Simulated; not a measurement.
Debugging a calculation of the elastic constants of K, space group Pm-3m (the DFT code, driven from Python).

Script `k.py`:
```python
'''Elastic constants of K.'''

from dataclasses import replace

import dft as az
from ase import Atoms
import numpy as np


def main() -> None:
    atoms = Atoms(
        ['K'],
        scaled_positions=[
            (0.0, 0.0, 0.0),
        ],
        cell=[
            (4.310439, 0.0, 0.0),
            (0.0, 4.310439, 0.0),
            (0.0, 0.0, 4.310439),
        ],
        pbc=True,
    )
    cell = az.Crystal.from_ase(atoms)

    base = (
        cell.calculation()
        .functional('PBEsol')
        .basis(17 * az.Ha)
        .occupations(az.OccupationsMethod.COLD)
        .kpoints(10, 10, 10)
    )
    # first bring the cell to zero stress
    rest = base.relax(cell=True, max_steps=30).run(threads=1, backend='cpu').lattice
    relaxed = az.Crystal(lattice=az.Lattice.of(rest.cell_ang))
    for site in rest.sites:
        relaxed = relaxed.atom(site.symbol, site.position_frac)
    base = replace(base, crystal=relaxed)
    print('relaxed volume {:.3f} A^3'.format(abs(np.linalg.det(rest.cell_ang))))
    out = base.elastic(az.ElasticMode.RELAXED_ION, amplitude=1e-06).run(threads=1, backend='cpu')
    elastic = out.elastic

    C = np.asarray(elastic.c_gpa)
    for i in range(6):
        for j in range(i, 6):
            if abs(C[i, j]) > 0.05:
                print(f'C{i + 1}{j + 1} = {C[i, j]:.1f} GPa')
    print('smallest eigenvalue of C:', round(elastic.stability.min_eigenvalue_gpa, 1), 'GPa; stable:', elastic.stability.stable)
    # averaged moduli need a positive definite tensor
    if elastic.stability.min_eigenvalue_gpa > 0:
        m = elastic.moduli
        anisotropy = 5 * m.g_voigt_gpa / m.g_reuss_gpa + m.k_voigt_gpa / m.k_reuss_gpa - 6
        print(f'Voigt K {m.k_voigt_gpa:.1f} G {m.g_voigt_gpa:.1f}; Reuss K {m.k_reuss_gpa:.1f} G {m.g_reuss_gpa:.1f}; universal anisotropy index {anisotropy:.3f}')


if __name__ == '__main__':
    main()
```

Running `python k.py` prints:
```text
relaxed volume 75.601 A^3
DeckWarning: elastic: scf.convergence.dr2_threshold = 1e-13 eV (this run's default) is looser than the 2.5e-17 eV advised at elastic.amplitude = 1e-6. Elastic constants divide stress differences by [...]
DeckWarning: elastic: elastic.amplitude = 1e-6 is under 1e-3, the smallest value that the input manual advises. Under elastic.basis: reselect (the default) a strained cell's stress can jump where the [...]
C11 = 8.3 GPa
C12 = 0.3 GPa
C13 = 0.3 GPa
C22 = 8.3 GPa
C23 = 0.3 GPa
C33 = 8.3 GPa
C44 = -1.7 GPa
C55 = -1.7 GPa
C66 = -1.7 GPa
smallest eigenvalue of C: -1.7 GPa; stable: False
```
(Warnings from the package without file and line, shortened.)

No error stopped it. What is wrong with the input all the same?

The fault: amplitude far too small. The correction:

The script, `k.py`:
```python
'''Elastic constants of K.'''

from dataclasses import replace

import dft as az
from ase import Atoms
import numpy as np


def main() -> None:
    atoms = Atoms(
        ['K'],
        scaled_positions=[
            (0.0, 0.0, 0.0),
        ],
        cell=[
            (4.310439, 0.0, 0.0),
            (0.0, 4.310439, 0.0),
            (0.0, 0.0, 4.310439),
        ],
        pbc=True,
    )
    cell = az.Crystal.from_ase(atoms)

    base = (
        cell.calculation()
        .functional('PBEsol')
        .basis(17 * az.Ha)
        .occupations(az.OccupationsMethod.COLD)
        .kpoints(10, 10, 10)
    )
    # first bring the cell to zero stress
    rest = base.relax(cell=True, max_steps=30).run(threads=1, backend='cpu').lattice
    relaxed = az.Crystal(lattice=az.Lattice.of(rest.cell_ang))
    for site in rest.sites:
        relaxed = relaxed.atom(site.symbol, site.position_frac)
    base = replace(base, crystal=relaxed)
    print('relaxed volume {:.3f} A^3'.format(abs(np.linalg.det(rest.cell_ang))))
    out = base.elastic(az.ElasticMode.RELAXED_ION).run(threads=1, backend='cpu')
    elastic = out.elastic

    C = np.asarray(elastic.c_gpa)
    for i in range(6):
        for j in range(i, 6):
            if abs(C[i, j]) > 0.05:
                print(f'C{i + 1}{j + 1} = {C[i, j]:.1f} GPa')
    print('smallest eigenvalue of C:', round(elastic.stability.min_eigenvalue_gpa, 1), 'GPa; stable:', elastic.stability.stable)
    # averaged moduli need a positive definite tensor
    if elastic.stability.min_eigenvalue_gpa > 0:
        m = elastic.moduli
        anisotropy = 5 * m.g_voigt_gpa / m.g_reuss_gpa + m.k_voigt_gpa / m.k_reuss_gpa - 6
        print(f'Voigt K {m.k_voigt_gpa:.1f} G {m.g_voigt_gpa:.1f}; Reuss K {m.k_reuss_gpa:.1f} G {m.g_reuss_gpa:.1f}; universal anisotropy index {anisotropy:.3f}')


if __name__ == '__main__':
    main()
```

The mended script runs so:

```console
$ python k.py
relaxed volume 75.601 A^3
C11 = 8.3 GPa
C12 = 0.3 GPa
C13 = 0.3 GPa
C22 = 8.3 GPa
C23 = 0.3 GPa
C33 = 8.3 GPa
C44 = -1.7 GPa
C55 = -1.7 GPa
C66 = -1.7 GPa
smallest eigenvalue of C: -1.7 GPa; stable: False
```

This isn't the structure that K takes at ambient conditions. Shear constants of a metal converge slowly with the k-point mesh and can be wrong in sign on a coarse one; the constants belong to the cell that was strained. Hardware and time: 22 s on 1 thread of Intel(R) Xeon(R) 6975P-C (Granite Rapids) (shared host), peak memory 0.55 GiB.

(A comment or docstring line of the script was reworded after the run, the code is as it ran; lines on the test bed's own set-up are left out of the output.)
